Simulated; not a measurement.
# InP: energies, forces and stress near the listed structure

Aim: see how energy, forces, stress and gap of InP answer to moves of single atoms, random distortions, further strains and shifts, distortions that keep the symmetry. Nothing is relaxed unless a step says so.

The COD entry's cell or inner coordinates are ideal or old and differ from later refinements, so a difference from it is no clean test against experiment.

Computed with an electronic-structure code (DFT PBE, scalar-relativistic, plane waves, PAW, unless a step's input says otherwise).

1 further run of the same task is left out (set aside as unsound or not needed).

## 1. The structure to begin with

It takes space group F-43m (No. 216, cubic). The conventional cell has a = 5.861 Å, b = 5.861 Å, c = 5.861 Å, α = 90.00°, β = 90.00°, γ = 90.00°. Around In (site symmetry -43m) lie 4 P at 2.54 Å. P (site symmetry -43m) has 4 In at 2.54 Å as nearest neighbours.

Coordinates:

```cif
data_structure
_symmetry_space_group_name_H-M 'P 1'
_symmetry_Int_Tables_number 1
_cell_length_a 4.1444
_cell_length_b 4.1444
_cell_length_c 4.1444
_cell_angle_alpha 60.000
_cell_angle_beta 60.000
_cell_angle_gamma 60.000
_cell_volume 50.33
loop_
_atom_site_label
_atom_site_type_symbol
_atom_site_fract_x
_atom_site_fract_y
_atom_site_fract_z
_atom_site_occupancy
In1 In 0.00000 0.00000 0.00000 1
P1 P 0.75000 0.75000 0.75000 1
```

The structure comes from the Crystallography Open Database.

## 2. Random moves and strain, cell strained

The change: strain xx, yy, zz, yz, xz, xy = -1.9, -1.3, -1.6, -0.5, -0.3, +0.1 %; atoms moved by 0.15 Å root mean square, at most 0.15 Å.

input.yaml reads:

```yaml
crystal:
  lattice:
    - [-0.00656432, 2.878190575, 2.87001448]
    - [2.866234135, -0.011516865, 2.874967025]
    - [2.879069725, 2.89597871, -0.024352455]
  atoms:
    - { symbol: In, position: [-0.0030387306, -0.0343849172, 0.0377938918] }
    - { symbol: P, position: [0.7530387306, 0.7843849172, 0.7122061082] }
basis:
  ecutwfc: 420
kpoints:
  mp_grid: { grid: [8, 8, 8] }
hamiltonian:
  xc: pbe
scf:
  occupations: { method: gaussian, width: 0.02 }
output:
  forces: true
  stress: true
  eigenvalues: true
```

Command:

```console
$ dft run input.yaml --threads 1 --pin off --max-ram 1331MiB --backend cpu --events-out ev --progress --plain --runs-dir out
```

The program printed, shortened:

```text
Warning: RAYON_NUM_THREADS=1 ignored (pool sized by the plan → 1); use --threads N
[...]
Pseudopotentials: kind: paw
Pseudopotential: In, paw, valence charge 13, recommended cutoff 420 eV (normal), In.paw
Pseudopotential: P, paw, valence charge 5, recommended cutoff 420 eV (normal), P.paw
Functional definition: PBE
[...]
Crystal: 2 atoms, lattice volume = 47.997 Å³
Basis set: ecut = 420 eV, 941 PW (Γ), exchange–correlation on 60×60×60 points (8 copies of the dense FFT grid, shifted against one another)
Bands: 13, of which v1, the nominal top of the filled ones, is band 9 counted from 1 (8 counted from 0)
Symmetry: 1 space group operations
Space group: P1 (ITA 1), of the structure as read, at distance tolerance 3.6e-5 Å
k-points: 260 of 512 (time reversal used)
[...]
SCF iter   1: F=—  HF=-6353.490378 eV  |F-HF|=—  |Δ(HF+E_count)|=         —  Δρ=1.56e-3  dr2=2.22e-3  ethr=1.77e-3  ⟨swp⟩=6.6  Hψ=23306  notcnv=0
[...]
SCF iter   6: F=-6353.489768 eV  HF=-6353.489768 eV  |F-HF|=2.97e-9  |Δ(HF+E_count)|=   1.93e-8  Δρ=2.90e-6  dr2=3.06e-9  ethr=2.69e-10  ⟨swp⟩=3.5  Hψ=16139  notcnv=0
[...]
SCF converged after 6 iterations
Free energy (F): -6353.489768 eV
[...]
E sigma→0 (E₀):  -6353.489768 eV
Fermi energy:    8.277516 eV
[...]
--- Forces (eV/Å), atoms counted from 1 ---
  atom   1  In    -1.36854520    -2.00434058     2.14951504
  atom   2  P      1.36853296     2.00434514    -2.14951997
[...]
--- Stress (GPa, compression-positive) ---
       11.377784       8.218458      -7.363583
        8.218458       9.117395      -3.288208
       -7.363583      -3.288209       8.878321
  P = ⅓ Tr σ = 9.7912 GPa (97.912 kbar)
--- Band table (eV; the first three rows and the last of 260) ---
  k-point 0: bands = ["-7.0349", "-6.8097", "-6.7607", "-6.6351", "-6.6246", "-4.1686", "6.9454", "7.7426", "7.9462", "8.6088", "11.6201", "11.6918", "12.1898"]
[...]
```

Wall time 29 s (1 thread of an x86-64 CPU, shared host); peak memory 0.5 GiB.

## 3. A random distortion, cell strained

What differs from the listed cell: strain xx, yy, zz, yz, xz, xy = -1.6, -3.4, -2.4, -0.1, -0.3, -1.0 %; atoms moved by 0.03 Å root mean square, at most 0.03 Å.

input.yaml reads:

```yaml
crystal:
  lattice:
    - [-0.03721735, 2.82564671, 2.85653418]
    - [2.877135595, -0.03311465, 2.85243148]
    - [2.855742945, 2.80015136, -0.011722]
  atoms:
    - { symbol: In, position: [-0.0085633851, 0.0011789797, 0.0048745948] }
    - { symbol: P, position: [0.7585633851, 0.7488210203, 0.7451254052] }
basis:
  ecutwfc: 420
kpoints:
  mp_grid: { grid: [8, 8, 8] }
hamiltonian:
  xc: pbe
scf:
  occupations: { method: gaussian, width: 0.02 }
output:
  forces: true
  stress: true
  eigenvalues: true
  populations: true
```

Command:

```console
$ dft run input.yaml --threads 1 --pin off --max-ram 1331MiB --backend cpu --events-out ev --progress --plain --runs-dir out
```

The program printed, shortened:

```text
Warning: RAYON_NUM_THREADS=1 ignored (pool sized by the plan → 1); use --threads N
[...]
Pseudopotentials: kind: paw
Pseudopotential: In, paw, valence charge 13, recommended cutoff 420 eV (normal), In.paw
Pseudopotential: P, paw, valence charge 5, recommended cutoff 420 eV (normal), P.paw
Functional definition: PBE
[...]
Crystal: 2 atoms, lattice volume = 46.693 Å³
Basis set: ecut = 420 eV, 923 PW (Γ), exchange–correlation on 54×60×54 points (8 copies of the dense FFT grid, shifted against one another)
Bands: 13, of which v1, the nominal top of the filled ones, is band 9 counted from 1 (8 counted from 0)
Symmetry: 1 space group operations
Space group: P1 (ITA 1), of the structure as read, at distance tolerance 3.6e-5 Å
k-points: 260 of 512 (time reversal used)
[...]
SCF iter   1: F=—  HF=-6353.803420 eV  |F-HF|=—  |Δ(HF+E_count)|=         —  Δρ=1.84e-3  dr2=3.10e-3  ethr=1.77e-3  ⟨swp⟩=6.9  Hψ=23648  notcnv=0
[...]
SCF iter   6: F=-6353.801295 eV  HF=-6353.801295 eV  |F-HF|=7.70e-9  |Δ(HF+E_count)|=   1.79e-7  Δρ=7.71e-6  dr2=2.58e-8  ethr=5.56e-10  ⟨swp⟩=4.7  Hψ=18557  notcnv=0
[...]
SCF converged after 6 iterations
Free energy (F): -6353.801295 eV
[...]
E sigma→0 (E₀):  -6353.801295 eV
Fermi energy:    8.601960 eV
[...]
--- Forces (eV/Å), atoms counted from 1 ---
  atom   1  In    -0.26744475     0.21137478     0.64865581
  atom   2  P      0.26744983    -0.21137914    -0.64866151
[...]
--- Stress (GPa, compression-positive) ---
        9.915344       3.605113       1.183725
        3.605113      10.611011      -1.048610
        1.183725      -1.048610      10.137991
  P = ⅓ Tr σ = 10.2214 GPa (102.214 kbar)
--- Band table (eV; the first three rows and the last of 260) ---
  k-point 0: bands = ["-6.4046", "-6.3927", "-6.3603", "-6.1869", "-6.1864", "-4.0642", "7.9274", "7.9435", "8.0930", "9.1110", "11.8852", "12.0850", "12.2692"]
[...]
--- Löwdin populations: 2 sites ---
  site symbol       q [e]
     0     In     12.6915
     1      P      5.2605
  spilling = 0.002667 (of n_electrons = 18.000000)
```

Run time: 36 s. Hardware: 1 thread of an x86-64 CPU, shared host; peak memory 0.48 GiB.

Per atom:

```csv
atom,Löwdin electrons
In1,12.69
P2,5.26
```

## 4. One atom moved

The change: atom 2 (P) moved by 0.23 Å.

input.yaml reads:

```yaml
crystal:
  lattice:
    - [0.0, 2.9305, 2.9305]
    - [2.9305, 0.0, 2.9305]
    - [2.9305, 2.9305, 0.0]
  atoms:
    - { symbol: In, position: [0.0, 0.0, 0.0] }
    - { symbol: P, position: [0.7823835523, 0.6847585736, 0.7614246716] }
basis:
  ecutwfc: 420
kpoints:
  mp_grid: { grid: [8, 8, 8] }
hamiltonian:
  xc: pbe
scf:
  occupations: { method: gaussian, width: 0.02 }
output:
  forces: true
  stress: true
  eigenvalues: true
```

Command:

```console
$ dft run input.yaml --threads 1 --pin off --max-ram 1331MiB --backend cpu --events-out ev --progress --plain --runs-dir out
```

The program printed, shortened:

```text
Warning: RAYON_NUM_THREADS=1 ignored (pool sized by the plan → 1); use --threads N
[...]
Pseudopotentials: kind: paw
Pseudopotential: In, paw, valence charge 13, recommended cutoff 420 eV (normal), In.paw
Pseudopotential: P, paw, valence charge 5, recommended cutoff 420 eV (normal), P.paw
Functional definition: PBE
[...]
Crystal: 2 atoms, lattice volume = 50.333 Å³
Basis set: ecut = 420 eV, 941 PW (Γ), exchange–correlation on 60×60×60 points (8 copies of the dense FFT grid, shifted against one another)
Bands: 13, of which v1, the nominal top of the filled ones, is band 9 counted from 1 (8 counted from 0)
Symmetry: 1 space group operations
Space group: P1 (ITA 1), of the structure as read, at distance tolerance 3.7e-5 Å
k-points: 260 of 512 (time reversal used)
[...]
SCF iter   1: F=—  HF=-6353.717193 eV  |F-HF|=—  |Δ(HF+E_count)|=         —  Δρ=1.72e-3  dr2=3.10e-3  ethr=1.77e-3  ⟨swp⟩=6.4  Hψ=23193  notcnv=0
[...]
SCF iter   6: F=-6353.715551 eV  HF=-6353.715551 eV  |F-HF|=5.00e-9  |Δ(HF+E_count)|=   7.44e-8  Δρ=3.63e-6  dr2=5.79e-9  ethr=5.56e-10  ⟨swp⟩=7.5  Hψ=17875  notcnv=0
[...]
SCF converged after 6 iterations
Free energy (F): -6353.715551 eV
[...]
E sigma→0 (E₀):  -6353.715551 eV
Fermi energy:    7.486630 eV
[...]
--- Forces (eV/Å), atoms counted from 1 ---
  atom   1  In    -1.67849975     1.52679046    -1.39464432
  atom   2  P      1.67850959    -1.52679299     1.39463525
[...]
--- Stress (GPa, compression-positive) ---
        4.689914      -4.330283       4.919283
       -4.330283       5.027832      -5.555819
        4.919282      -5.555819       5.336666
  P = ⅓ Tr σ = 5.0181 GPa (50.181 kbar)
--- Band table (eV; the first three rows and the last of 260) ---
  k-point 0: bands = ["-7.4433", "-7.2562", "-7.2405", "-7.1238", "-7.1224", "-4.4920", "6.4589", "7.1779", "7.2491", "7.7242", "10.9433", "10.9473", "11.5536"]
[...]
```

Wall time 30 s (1 thread of an x86-64 CPU, shared host); peak memory 0.51 GiB.

## 5. Random moves and strain, cell strained

Against the listed cell: strain xx, yy, zz, yz, xz, xy = -2.5, -3.2, -3.3, -0.1, -0.2, +0.0 %; atoms moved by 0.03 Å root mean square, at most 0.03 Å.

input.yaml reads:

```yaml
crystal:
  lattice:
    - [-0.00726764, 2.835170835, 2.831243965]
    - [2.85149372, -0.00357521, 2.827551535]
    - [2.8572375, 2.837222185, -0.00931899]
  atoms:
    - { symbol: In, position: [-0.0048080532, -0.0037638628, 0.000361713] }
    - { symbol: P, position: [0.7548080532, 0.7537638628, 0.749638287] }
basis:
  ecutwfc: 420
kpoints:
  mp_grid: { grid: [8, 8, 8] }
hamiltonian:
  xc: pbe
scf:
  occupations: { method: gaussian, width: 0.02 }
output:
  forces: true
  stress: true
  eigenvalues: true
```

Command:

```console
$ dft run input.yaml --threads 1 --pin off --max-ram 1331MiB --backend cpu --events-out ev --progress --plain --runs-dir out
```

The program printed, shortened:

```text
Warning: RAYON_NUM_THREADS=1 ignored (pool sized by the plan → 1); use --threads N
[...]
Pseudopotentials: kind: paw
Pseudopotential: In, paw, valence charge 13, recommended cutoff 420 eV (normal), In.paw
Pseudopotential: P, paw, valence charge 5, recommended cutoff 420 eV (normal), P.paw
Functional definition: PBE
[...]
Crystal: 2 atoms, lattice volume = 45.974 Å³
Basis set: ecut = 420 eV, 903 PW (Γ), exchange–correlation on 54×54×54 points (8 copies of the dense FFT grid, shifted against one another)
Bands: 13, of which v1, the nominal top of the filled ones, is band 9 counted from 1 (8 counted from 0)
Symmetry: 1 space group operations
Space group: P1 (ITA 1), of the structure as read, at distance tolerance 3.6e-5 Å
k-points: 260 of 512 (time reversal used)
[...]
SCF iter   1: F=—  HF=-6353.767300 eV  |F-HF|=—  |Δ(HF+E_count)|=         —  Δρ=1.81e-3  dr2=2.90e-3  ethr=1.77e-3  ⟨swp⟩=6.9  Hψ=23578  notcnv=0
[...]
SCF iter   6: F=-6353.765231 eV  HF=-6353.765231 eV  |F-HF|=5.38e-9  |Δ(HF+E_count)|=   1.40e-7  Δρ=7.43e-6  dr2=2.42e-8  ethr=5.56e-10  ⟨swp⟩=4.6  Hψ=18605  notcnv=0
[...]
SCF converged after 6 iterations
Free energy (F): -6353.765231 eV
[...]
E sigma→0 (E₀):  -6353.765231 eV
Fermi energy:    8.851337 eV
[...]
--- Forces (eV/Å), atoms counted from 1 ---
  atom   1  In     0.28120387     0.35915034     0.53274869
  atom   2  P     -0.28120519    -0.35915299    -0.53275458
[...]
--- Stress (GPa, compression-positive) ---
       11.605156       2.329881       1.701178
        2.329881      11.828819       1.229623
        1.701178       1.229623      11.771116
  P = ⅓ Tr σ = 11.7350 GPa (117.350 kbar)
--- Band table (eV; the first three rows and the last of 260) ---
  k-point 0: bands = ["-6.2383", "-6.1983", "-6.1877", "-6.0011", "-6.0001", "-3.9652", "8.0879", "8.2486", "8.2872", "9.4154", "12.2179", "12.2401", "12.3972"]
[...]
```

Wall time 30 s (1 thread of an x86-64 CPU, shared host); peak memory 0.49 GiB.

Sizes of the forces (eV/Å): In1 0.70, P2 0.70.

## 6. A change within the space group

The change: strain xx, yy, zz, yz, xz, xy = +0.9, +0.9, +0.9, +0.0, +0.0, +0.0 %.

input.yaml reads:

```yaml
crystal:
  lattice:
    - [0.0, 2.95599535, 2.95599535]
    - [2.95599535, 0.0, 2.95599535]
    - [2.95599535, 2.95599535, 0.0]
  atoms:
    - { symbol: In, position: [0.0, 0.0, 0.0] }
    - { symbol: P, position: [0.75, 0.75, 0.75] }
basis:
  ecutwfc: 420
kpoints:
  mp_grid: { grid: [8, 8, 8] }
hamiltonian:
  xc: pbe
scf:
  occupations: { method: gaussian, width: 0.02 }
output:
  forces: true
  stress: true
  eigenvalues: true
```

Command:

```console
$ dft run input.yaml --threads 1 --pin off --max-ram 1331MiB --backend cpu --events-out ev --progress --plain --runs-dir out
```

The program printed, shortened:

```text
Warning: RAYON_NUM_THREADS=1 ignored (pool sized by the plan → 1); use --threads N
[...]
Pseudopotentials: kind: paw
Pseudopotential: In, paw, valence charge 13, recommended cutoff 420 eV (normal), In.paw
Pseudopotential: P, paw, valence charge 5, recommended cutoff 420 eV (normal), P.paw
Functional definition: PBE
[...]
Crystal: 2 atoms, lattice volume = 51.658 Å³
Basis set: ecut = 420 eV, 965 PW (Γ), exchange–correlation on 60×60×60 points (8 copies of the dense FFT grid, shifted against one another)
Bands: 13, of which v1, the nominal top of the filled ones, is band 9 counted from 1 (8 counted from 0)
Symmetry: 24 space group operations
Space group: F-43m (ITA 216), of the structure as read, at distance tolerance 3.7e-5 Å
k-points: 29 of 512 (time reversal used)
[...]
SCF iter   1: F=—  HF=-6354.003072 eV  |F-HF|=—  |Δ(HF+E_count)|=         —  Δρ=1.93e-3  dr2=4.20e-3  ethr=1.77e-3  ⟨swp⟩=6.7  Hψ=2613  notcnv=0
[...]
SCF iter   6: F=-6354.000832 eV  HF=-6354.000832 eV  |F-HF|=4.67e-9  |Δ(HF+E_count)|=   5.59e-7  Δρ=6.21e-6  dr2=1.60e-8  ethr=5.56e-10  ⟨swp⟩=5.0  Hψ=2116  notcnv=0
[...]
SCF converged after 6 iterations
Free energy (F): -6354.000832 eV
[...]
E sigma→0 (E₀):  -6354.000832 eV
Fermi energy:    6.957998 eV
[...]
--- Forces (eV/Å), atoms counted from 1 ---
  atom   1  In    -0.00000000     0.00000000    -0.00000000
  atom   2  P      0.00000000    -0.00000000    -0.00000000
[...]
--- Stress (GPa, compression-positive) ---
        1.501425       0.000000      -0.000000
       -0.000000       1.501425       0.000000
       -0.000000       0.000000       1.501425
  P = ⅓ Tr σ = 1.5014 GPa (15.014 kbar)
--- Band table (eV; the first three rows and the last of 29) ---
  k-point 0: bands = ["-7.4662", "-7.4662", "-7.4662", "-7.3267", "-7.3267", "-4.6711", "6.6709", "6.6709", "6.6709", "7.2443", "10.7600", "10.7600", "10.7600"]
[...]
```

Run time: 4.3 s. Hardware: 1 thread of an x86-64 CPU, shared host; peak memory 0.34 GiB.

## 7. A change within a subgroup

The change: strain xx, yy, zz, yz, xz, xy = +3.6, +3.6, +3.6, +6.0, -6.0, -6.0 %; atoms moved by 0.06 Å root mean square, at most 0.06 Å.

input.yaml reads:

```yaml
crystal:
  lattice:
    - [-0.35166, 3.21094885, 3.21094885]
    - [2.85928885, 0.0, 2.85928885]
    - [2.85928885, 2.85928885, 0.0]
  atoms:
    - { symbol: In, position: [-0.0177312828, 0.0059104276, 0.0059104276] }
    - { symbol: P, position: [0.7677312828, 0.7440895724, 0.7440895724] }
basis:
  ecutwfc: 420
kpoints:
  mp_grid: { grid: [8, 8, 8] }
hamiltonian:
  xc: pbe
scf:
  occupations: { method: gaussian, width: 0.02 }
output:
  forces: true
  stress: true
  eigenvalues: true
```

Command:

```console
$ dft run input.yaml --threads 1 --pin off --max-ram 1331MiB --backend cpu --events-out ev --progress --plain --runs-dir out
```

The program printed, shortened:

```text
Warning: RAYON_NUM_THREADS=1 ignored (pool sized by the plan → 1); use --threads N
[...]
Pseudopotentials: kind: paw
Pseudopotential: In, paw, valence charge 13, recommended cutoff 420 eV (normal), In.paw
Pseudopotential: P, paw, valence charge 5, recommended cutoff 420 eV (normal), P.paw
Functional definition: PBE
[...]
Crystal: 2 atoms, lattice volume = 55.377 Å³
Basis set: ecut = 420 eV, 1117 PW (Γ), exchange–correlation on 64×60×60 points (8 copies of the dense FFT grid, shifted against one another)
Bands: 13, of which v1, the nominal top of the filled ones, is band 9 counted from 1 (8 counted from 0)
Symmetry: 6 space group operations
Space group: R3m (ITA 160), of the structure as read, at distance tolerance 3.8e-5 Å
k-points: 65 of 512 (time reversal used)
[...]
SCF iter   1: F=—  HF=-6353.617108 eV  |F-HF|=—  |Δ(HF+E_count)|=         —  Δρ=1.88e-3  dr2=3.52e-3  ethr=1.77e-3  ⟨swp⟩=6.4  Hψ=5734  notcnv=0
[...]
SCF iter   6: F=-6353.615159 eV  HF=-6353.615159 eV  |F-HF|=2.46e-8  |Δ(HF+E_count)|=   1.32e-6  Δρ=1.12e-5  dr2=8.23e-8  ethr=5.56e-10  ⟨swp⟩=5.0  Hψ=4974  notcnv=0
[...]
SCF converged after 6 iterations
Free energy (F): -6353.615159 eV
[...]
E sigma→0 (E₀):  -6353.615159 eV
Fermi energy:    6.122411 eV
[...]
--- Forces (eV/Å), atoms counted from 1 ---
  atom   1  In    -0.44963625     0.44963625     0.44963625
  atom   2  P      0.44966024    -0.44966024    -0.44966024
[...]
--- Stress (GPa, compression-positive) ---
        2.044450       4.522939       4.522939
        4.522939       2.044450      -4.522939
        4.522939      -4.522939       2.044450
  P = ⅓ Tr σ = 2.0444 GPa (20.444 kbar)
--- Band table (eV; the first three rows and the last of 65) ---
  k-point 0: bands = ["-8.3155", "-8.3132", "-8.3132", "-8.1622", "-8.1622", "-5.2038", "5.0480", "5.8898", "5.8898", "6.3544", "9.2248", "10.6399", "10.6399"]
[...]
```

It took 8.8 s on 1 thread of an x86-64 CPU, shared host; peak memory 0.38 GiB.

Sizes of the forces (eV/Å): In1 0.78, P2 0.78.

## 8. A change within a subgroup

What differs from the listed cell: strain xx, yy, zz, yz, xz, xy = +0.5, +0.5, +0.5, +4.0, -4.0, +4.0 %; atoms moved by 0.03 Å root mean square, at most 0.03 Å.

input.yaml reads:

```yaml
crystal:
  lattice:
    - [0.0, 3.062050145, 3.062050145]
    - [2.827610145, 0.23444, 2.827610145]
    - [3.062050145, 3.062050145, 0.0]
  atoms:
    - { symbol: In, position: [0.0029552138, -0.0088656414, 0.0029552138] }
    - { symbol: P, position: [0.7470447862, 0.7588656414, 0.7470447862] }
basis:
  ecutwfc: 420
kpoints:
  mp_grid: { grid: [8, 8, 8] }
hamiltonian:
  xc: pbe
scf:
  occupations: { method: gaussian, width: 0.02 }
output:
  forces: true
  stress: true
  eigenvalues: true
  populations: true
```

Command:

```console
$ dft run input.yaml --threads 1 --pin off --max-ram 1331MiB --backend cpu --events-out ev --progress --plain --runs-dir out
```

The program printed, shortened:

```text
Warning: RAYON_NUM_THREADS=1 ignored (pool sized by the plan → 1); use --threads N
[...]
Pseudopotentials: kind: paw
Pseudopotential: In, paw, valence charge 13, recommended cutoff 420 eV (normal), In.paw
Pseudopotential: P, paw, valence charge 5, recommended cutoff 420 eV (normal), P.paw
Functional definition: PBE
[...]
Crystal: 2 atoms, lattice volume = 50.826 Å³
Basis set: ecut = 420 eV, 1001 PW (Γ), exchange–correlation on 60×54×60 points (8 copies of the dense FFT grid, shifted against one another)
Bands: 13, of which v1, the nominal top of the filled ones, is band 9 counted from 1 (8 counted from 0)
Symmetry: 6 space group operations
Space group: R3m (ITA 160), of the structure as read, at distance tolerance 3.7e-5 Å
k-points: 65 of 512 (time reversal used)
[...]
SCF iter   1: F=—  HF=-6353.821142 eV  |F-HF|=—  |Δ(HF+E_count)|=         —  Δρ=1.76e-3  dr2=3.08e-3  ethr=1.77e-3  ⟨swp⟩=6.5  Hψ=5832  notcnv=0
[...]
SCF iter   6: F=-6353.818979 eV  HF=-6353.818979 eV  |F-HF|=4.71e-9  |Δ(HF+E_count)|=   4.78e-7  Δρ=5.88e-6  dr2=1.51e-8  ethr=5.56e-10  ⟨swp⟩=7.9  Hψ=4634  notcnv=0
[...]
SCF converged after 6 iterations
Free energy (F): -6353.818979 eV
[...]
E sigma→0 (E₀):  -6353.818979 eV
Fermi energy:    7.191222 eV
[...]
--- Forces (eV/Å), atoms counted from 1 ---
  atom   1  In    -0.59210695     0.59210695    -0.59210695
  atom   2  P      0.59210735    -0.59210735     0.59210735
[...]
--- Stress (GPa, compression-positive) ---
        3.519632      -5.252538       5.252538
       -5.252538       3.519632      -5.252538
        5.252538      -5.252538       3.519632
  P = ⅓ Tr σ = 3.5196 GPa (35.196 kbar)
--- Band table (eV; the first three rows and the last of 65) ---
  k-point 0: bands = ["-7.3656", "-7.3017", "-7.3017", "-7.1646", "-7.1646", "-4.5787", "6.7570", "6.7570", "6.9730", "7.4095", "10.5303", "10.5303", "12.2987"]
[...]
--- Löwdin populations: 2 sites ---
  site symbol       q [e]
     0     In     12.6928
     1      P      5.2617
  spilling = 0.002532 (of n_electrons = 18.000000)
```

It took 10 s on 1 thread of an x86-64 CPU, shared host; peak memory 0.37 GiB.

Site by site:

```csv
atom,Löwdin electrons
In1,12.69
P2,5.26
```

[end of part 1 of 2]
